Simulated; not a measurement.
# BiTe (Fm-3m): further runs

The runs below take BiTe through single point, equation of state, with BLYP.

All numbers are computed with an electronic-structure code; they aren't measurements. Logs are shortened: lines on timing, memory, paths and dates and some standing lists are left out, and cuts for length are marked.

### Step 1. The structure

It takes space group Fm-3m (No. 225, cubic). Conventional cell: a = 6.470 Å, b = 6.470 Å, c = 6.470 Å, α = 90.00°, β = 90.00°, γ = 90.00°. Bi (site symmetry m-3m) is surrounded by 6 Te at 3.23 Å. Te (site symmetry m-3m) is surrounded by 6 Bi at 3.23 Å.

### Step 2. Single point, BLYP, 31.82 Å³/atom (volume scaled by 0.94)

input.yaml reads:

```yaml
crystal:
  lattice:
    - [0.0, 3.1689610617, 3.1689610617]
    - [3.1689610617, 0.0, 3.1689610617]
    - [3.1689610617, 3.1689610617, 0.0]
  atoms:
    - { symbol: Bi, position: [0.0, 0.0, 0.0] }
    - { symbol: Te, position: [0.5, 0.5, 0.5] }
kpoints:
  mp_grid: { grid: [7, 7, 7] }
scf:
  occupations: { method: fermi_dirac, width: 0.02 }
hamiltonian:
  xc: blyp
  pseudopotentials: { kind: all_electron, lapw: { basis_error: 0.001 } }
output:
  forces: true
  stress: true
  eigenvalues: true
```

Potentials or basis: all-electron LAPW, scalar-relativistic.

Launch:

```
dft run input.yaml --threads 1 --pin off --max-ram 3072MiB --backend cpu --events-out ev --progress --plain --runs-dir out
```

The program printed:

```text
Warning: RAYON_NUM_THREADS=1 ignored (pool sized by the plan → 1); use --threads N
LAPW: plane waves up to 7.009 Å⁻¹, error target 1.0e-3 eV per atom; small_component_spin mean_spin; Te in spheres of 1.554 Å, 24 of its electrons in bands, Dirac shells []; Bi in spheres of 1.615 Å, 37 of its electrons in bands, Dirac shells [] (how accurate: hamiltonian.pseudopotentials.lapw.basis_error, Limitations)
Engine: dft, aarch64-unknown-linux-gnu
Pseudopotentials: kind: all_electron
Pseudopotential: Bi, LAPW, valence charge 37, lapw/all_electron/scalar/gaussian/Bi, Koelling and Harmon's equation, gaussian nucleus
Pseudopotential: Te, LAPW, valence charge 24, lapw/all_electron/scalar/gaussian/Te, Koelling and Harmon's equation, gaussian nucleus
Functional definition: BLYP
  parameter beta = 0.0042
  parameter a = 0.04918
  parameter b = 0.132
  parameter c = 0.2533
  parameter d = 0.349
  exchange = b88_x(beta = beta)
  correlation = lyp_c(a = a, b = b, c = c, d = d)
Crystal: 2 atoms, lattice volume = 63.647 Å³
Basis set: ecut = 187.16391642262315 eV, 339 PW (Γ), exchange–correlation at level 2
Bands: 37, of which v1, the nominal top of the filled ones, is band 31 counted from 1 (30 counted from 0)
Symmetry: 48 space group operations
Space group: Fm-3m (ITA 225), of the structure as read, at distance tolerance 4.0e-5 Å
k-points: 20 of 343
Non-local potential: Bi, projectors of the file, none
Non-local potential: Te, projectors of the file, none
Initial density: superposition of atomic densities (chi_scale 0.1, normalization cell, long waves kept (reshape's long-wave potential 0.00 eV rms))
Initial wavefunctions: plane waves of lowest kinetic energy (no species holds an atomic orbital)
Functional: x = b88, c = lyp
iter 1 solved again at ethr=2.95e-4 eV; its pass at ethr=1.00e-1 eV (dr2=1.80e-1 eV) is discarded
SCF iter   1: F=—  HF=-770636.219769 eV  |F-HF|=—  |Δ(HF+E_count)|=         —  Δρ=1.19e-2  dr2=1.80e-1  ethr=2.95e-4  ⟨swp⟩=2.9  Hψ=4622  notcnv=0
preconditioner: auto → LDOS  [metal: Δε(μ)=0.044 eV  Ē_g=11.403 eV  σ=0.020 eV  W_gap=0.46  n_scr=14 (ndim 8)  ℏωp=15.4 eV  f_vac=0.064  D(μ)=3.55/eV (n_scr^D=26)  β→1.0]
SCF iter   2: F=—  HF=-770636.200542 eV  |F-HF|=—  |Δ(HF+E_count)|=   1.92e-2  Δρ=5.16e-3  dr2=4.06e-2  ethr=2.95e-4  ⟨swp⟩=2.0  Hψ=2301  notcnv=0  defer=1
iter 3 solved again at ethr=1.27e-6 eV; its pass at ethr=6.66e-5 eV (dr2=7.73e-4 eV) is discarded
SCF iter   3: F=—  HF=-770636.194985 eV  |F-HF|=—  |Δ(HF+E_count)|=   5.56e-3  Δρ=7.59e-4  dr2=7.72e-4  ethr=1.27e-6  ⟨swp⟩=2.0  Hψ=3813  notcnv=0
SCF iter   4: F=—  HF=-770636.192175 eV  |F-HF|=—  |Δ(HF+E_count)|=   2.81e-3  Δρ=4.05e-4  dr2=1.69e-4  ethr=1.27e-6  ⟨swp⟩=2.0  Hψ=2174  notcnv=0
SCF iter   5: F=—  HF=-770636.191881 eV  |F-HF|=—  |Δ(HF+E_count)|=   2.94e-4  Δρ=1.58e-4  dr2=3.17e-5  ethr=2.77e-7  ⟨swp⟩=2.0  Hψ=2173  notcnv=0
SCF iter   6: F=—  HF=-770636.191861 eV  |F-HF|=—  |Δ(HF+E_count)|=   1.96e-5  Δρ=6.78e-5  dr2=5.74e-6  ethr=5.19e-8  ⟨swp⟩=2.0  Hψ=2173  notcnv=0
SCF iter   7: F=—  HF=-770636.191860 eV  |F-HF|=—  |Δ(HF+E_count)|=   1.05e-6  Δρ=1.82e-5  dr2=3.30e-7  ethr=9.41e-9  ⟨swp⟩=2.0  Hψ=2173  notcnv=0
SCF iter   8: F=-770636.191860 eV  HF=-770636.191860 eV  |F-HF|=1.63e-8  |Δ(HF+E_count)|=   4.99e-8  Δρ=3.91e-6  dr2=5.67e-9  ethr=5.41e-10  ⟨swp⟩=3.0  Hψ=2232  notcnv=0
SCF 1 converged in 8 iterations: F = -770636.191860 eV  dr2 = 5.67e-9
SCF converged after 8 iterations
Free energy (F): -770636.191860 eV
Harris-Foulkes:  -770636.191860 eV  (|F-HF|=1.63e-8)
Internal energy: -770636.188195 eV  (E = F + TS)
E sigma→0 (E₀):  -770636.190028 eV
Entropy (-TS):   -0.003665 eV (-1.833 meV/atom)
Fermi energy:    14.376823 eV
--- Per-component energies (eV) ---
  E_band       = -3714.163657
  E_kinetic    = 873388.643855
  E_xc         = -15644.143867
  E_electrostatic = -1628380.688183  (all electrons and nuclei)
  E_smearing   = -0.003665  (= −TS)
  E_closure    = 0.000000  (closes the sum)
  E_atoms      = -770630.608897  (free atoms, spherical and without spin; not in F)
  Σ components = -770636.191860   (vs F -770636.191860, Δ=0.00e0)
  Basis errors (estimates in eV, not in F): energy 4.3e-4 per atom: plane waves 4.2e-4 (2.3e-4 summed), levels above the bands 2.1e-149, relativity 1.1e-7, radial functions 1.6e-5, core shells 6.4e-9; eigenvalues (radial functions only) 3.5e-6; not estimated: angular momenta, meshes, grids; target (lapw.basis_error) 1.0e-3; muffin-tin radii Te 1.554 Å, Bi 1.615 Å
--- Forces (eV/Å), atoms counted from 1 ---
  atom   1  Bi    -0.00000000     0.00000000    -0.00000000
  atom   2  Te     0.00000000    -0.00000000    -0.00000000
  max |Σ_I F_I| component: 4.60e-30 eV/Å
--- Stress (GPa, compression-positive) ---
        8.541602      -0.000000       0.000000
       -0.000000       8.541602       0.000000
        0.000000       0.000000       8.541602
  P = ⅓ Tr σ = 8.5416 GPa (85.416 kbar)
--- Band table (eV; the first three rows and the last of 20) ---
  k-point 0: bands = ["-145.4867", "-139.2558", "-134.2884", "-134.2868", "-134.2868", "-134.2868", "-134.2855", "-134.2855", "-134.2855", "-95.5432", "-95.5432", "-95.5432", "-77.4426", "-77.4426", "-77.4426", "-22.9506", "-22.9506", "-22.9464", "-22.9464", "-22.9464", "-8.8467", "-8.8467", "-8.8383", "-8.8383", "-8.8383", "0.3151", "6.2633", "11.5926", "11.5926", "11.5926", "16.5400", "16.5400", "16.5400", "19.1614", "19.1614", "19.1614", "21.1400"]
  k-point 1: bands = ["-145.4867", "-139.2558", "-134.2884", "-134.2868", "-134.2868", "-134.2868", "-134.2855", "-134.2855", "-134.2855", "-95.5432", "-95.5432", "-95.5432", "-77.4426", "-77.4426", "-77.4426", "-22.9505", "-22.9505", "-22.9463", "-22.9463", "-22.9463", "-8.8479", "-8.8479", "-8.8379", "-8.8369", "-8.8369", "0.5098", "5.7456", "11.6604", "11.6604", "11.8313", "15.7960", "15.8544", "15.8544", "19.0394", "19.5363", "19.5363", "22.2490"]
  k-point 2: bands = ["-145.4867", "-139.2558", "-134.2884", "-134.2868", "-134.2868", "-134.2868", "-134.2855", "-134.2855", "-134.2855", "-95.5432", "-95.5432", "-95.5432", "-77.4426", "-77.4426", "-77.4426", "-22.9504", "-22.9504", "-22.9462", "-22.9460", "-22.9460", "-8.8510", "-8.8510", "-8.8370", "-8.8334", "-8.8334", "1.0834", "4.5645", "11.8796", "11.8796", "12.2686", "14.6070", "14.6728", "14.6728", "19.6360", "20.5957", "20.5957", "24.2519"]
  k-point 19: bands = ["-145.4867", "-139.2558", "-134.2884", "-134.2868", "-134.2868", "-134.2868", "-134.2855", "-134.2855", "-134.2855", "-95.5432", "-95.5432", "-95.5432", "-77.4426", "-77.4426", "-77.4426", "-22.9507", "-22.9501", "-22.9461", "-22.9458", "-22.9453", "-8.8610", "-8.8477", "-8.8357", "-8.8321", "-8.8257", "2.7680", "3.1836", "8.9391", "9.5610", "12.2700", "14.4444", "17.7504", "18.6491", "19.1899", "20.3578", "23.8808", "24.2390"]
```

Run time: 7.9 s. Hardware: 1 thread of Arm Neoverse V1, shared host; peak memory 0.28 GiB.

What came out:

| Quantity | Value |
| --- | --- |
| Free energy | -770636.1919 eV |
| Pressure | 8.5 GPa |
| Band gap on the k mesh | none (metal or under the smearing width) |

Caveat: spin-orbit coupling is left out, which moves the levels of the heavy elements.

### Step 3. Single point, BLYP, 32.50 Å³/atom (volume scaled by 0.96)

input.yaml: that of step 2 with these lines changed.

```diff
@@ -2,5 +2,5 @@
   lattice:
-    - [0.0, 3.1689610617, 3.1689610617]
-    - [3.1689610617, 0.0, 3.1689610617]
-    - [3.1689610617, 3.1689610617, 0.0]
+    - [0.0, 3.1912784242, 3.1912784242]
+    - [3.1912784242, 0.0, 3.1912784242]
+    - [3.1912784242, 3.1912784242, 0.0]
   atoms:
```

Potentials or basis: all-electron LAPW, scalar-relativistic.

Launch:

```
dft run input.yaml --threads 1 --pin off --max-ram 3072MiB --backend cpu --events-out ev --progress --plain --runs-dir out
```

Wall time 8 s (1 thread of Arm Neoverse V1, shared host); peak memory 0.28 GiB.

Results (log left out):

| Property | Result |
| --- | --- |
| Free energy | -770636.2576 eV |
| Pressure | 7.1 GPa |
| Band gap on the k mesh | none (metal or under the smearing width) |

Caveat: spin-orbit coupling is left out, which moves the levels of the heavy elements.

### Step 4. Single point, BLYP, 33.18 Å³/atom (volume scaled by 0.98)

input.yaml: that of step 3 with these lines changed.

```diff
@@ -2,5 +2,5 @@
   lattice:
-    - [0.0, 3.1912784242, 3.1912784242]
-    - [3.1912784242, 0.0, 3.1912784242]
-    - [3.1912784242, 3.1912784242, 0.0]
+    - [0.0, 3.2132879364, 3.2132879364]
+    - [3.2132879364, 0.0, 3.2132879364]
+    - [3.2132879364, 3.2132879364, 0.0]
   atoms:
```

Launch:

```
dft run input.yaml --threads 1 --pin off --max-ram 3072MiB --backend cpu --events-out ev --progress --plain --runs-dir out
```

Wall time 8.1 s (1 thread of Arm Neoverse V1, shared host); peak memory 0.28 GiB.

It converged, with:

* Free energy: -770636.3115 eV
* Pressure: 5.7 GPa
* Band gap on the k mesh: none (metal or under the smearing width)

Caveat: spin-orbit coupling is left out, which moves the levels of the heavy elements.

### Step 5. Single point, BLYP, 33.86 Å³/atom

input.yaml: that of step 4 with these lines changed.

```diff
@@ -2,5 +2,5 @@
   lattice:
-    - [0.0, 3.2132879364, 3.2132879364]
-    - [3.2132879364, 0.0, 3.2132879364]
-    - [3.2132879364, 3.2132879364, 0.0]
+    - [0.0, 3.235, 3.235]
+    - [3.235, 0.0, 3.235]
+    - [3.235, 3.235, 0.0]
   atoms:
```

Launch:

```
dft run input.yaml --threads 1 --pin off --max-ram 3072MiB --backend cpu --events-out ev --progress --plain --runs-dir out
```

It took 8.1 s on 1 thread of Arm Neoverse V1, shared host; peak memory 0.28 GiB.

It converged, with:

```
Free energy            : -770636.3546 eV
Pressure               : 4.5 GPa
Band gap on the k mesh : none (metal or under the smearing width)
```

Caveat: spin-orbit coupling is left out, which moves the levels of the heavy elements.

### Step 6. Single point, BLYP, 34.53 Å³/atom (volume scaled by 1.02)

input.yaml: that of step 5 with these lines changed.

```diff
@@ -2,5 +2,5 @@
   lattice:
-    - [0.0, 3.235, 3.235]
-    - [3.235, 0.0, 3.235]
-    - [3.235, 3.235, 0.0]
+    - [0.0, 3.2564244654, 3.2564244654]
+    - [3.2564244654, 0.0, 3.2564244654]
+    - [3.2564244654, 3.2564244654, 0.0]
   atoms:
```

Potentials or basis: all-electron LAPW, scalar-relativistic.

Launch:

```
dft run input.yaml --threads 1 --pin off --max-ram 3072MiB --backend cpu --events-out ev --progress --plain --runs-dir out
```

Run time: 8.1 s. Hardware: 1 thread of Arm Neoverse V1, shared host; peak memory 0.28 GiB.

Results (log left out):

| Item | Value |
| --- | --- |
| Free energy | -770636.3882 eV |
| Pressure | 3.5 GPa |
| Band gap on the k mesh | none (metal or under the smearing width) |

Caveat: spin-orbit coupling is left out, which moves the levels of the heavy elements.

### Step 7. Single point, BLYP, 35.21 Å³/atom (volume scaled by 1.04)

input.yaml: that of step 6 with these lines changed.

```diff
@@ -2,5 +2,5 @@
   lattice:
-    - [0.0, 3.2564244654, 3.2564244654]
-    - [3.2564244654, 0.0, 3.2564244654]
-    - [3.2564244654, 3.2564244654, 0.0]
+    - [0.0, 3.2775706714, 3.2775706714]
+    - [3.2775706714, 0.0, 3.2775706714]
+    - [3.2775706714, 3.2775706714, 0.0]
   atoms:
```

Launch:

```
dft run input.yaml --threads 1 --pin off --max-ram 3072MiB --backend cpu --events-out ev --progress --plain --runs-dir out
```

Wall time 7.5 s (1 thread of Arm Neoverse V1, shared host); peak memory 0.28 GiB.

It converged, with:

```yaml
Free_energy: -770636.4132 eV
Pressure: 2.5 GPa
Band_gap_on_the_k_mesh: none (metal or under the smearing width)
```

Caveat: spin-orbit coupling is left out, which moves the levels of the heavy elements.

### Step 8. Single point, BLYP, 35.89 Å³/atom (volume scaled by 1.06)

input.yaml: that of step 7 with these lines changed.

```diff
@@ -2,5 +2,5 @@
   lattice:
-    - [0.0, 3.2775706714, 3.2775706714]
-    - [3.2775706714, 0.0, 3.2775706714]
-    - [3.2775706714, 3.2775706714, 0.0]
+    - [0.0, 3.2984474805, 3.2984474805]
+    - [3.2984474805, 0.0, 3.2984474805]
+    - [3.2984474805, 3.2984474805, 0.0]
   atoms:
```

Launch:

```
dft run input.yaml --threads 1 --pin off --max-ram 3072MiB --backend cpu --events-out ev --progress --plain --runs-dir out
```

It took 7.5 s on 1 thread of Arm Neoverse V1, shared host; peak memory 0.28 GiB.

It converged, with:

* Free energy: -770636.4303 eV
* Pressure: 1.6 GPa
* Band gap on the k mesh: none (metal or under the smearing width)

Caveat: spin-orbit coupling is left out, which moves the levels of the heavy elements.

### Step 9. Equation of state, BLYP

Potentials or basis: all-electron LAPW, scalar-relativistic.

This step only gathers the single runs of the series.

Results:

```
Equilibrium volume : 37.35 Å³/atom (rough: see the caveat)
Bulk modulus       : 36 GPa (rough)
```

Energy against volume, from the lowest point:
```tsv
volume (Å³/atom)	energy (meV/atom)
31.824	119.24
32.501	86.36
33.178	59.44
33.855	37.85
34.532	21.07
35.209	8.58
35.886	0.00
```

Caveat: the minimum lies near or beyond the end of the volumes run; spin-orbit coupling is left out, which moves the levels of the heavy elements.
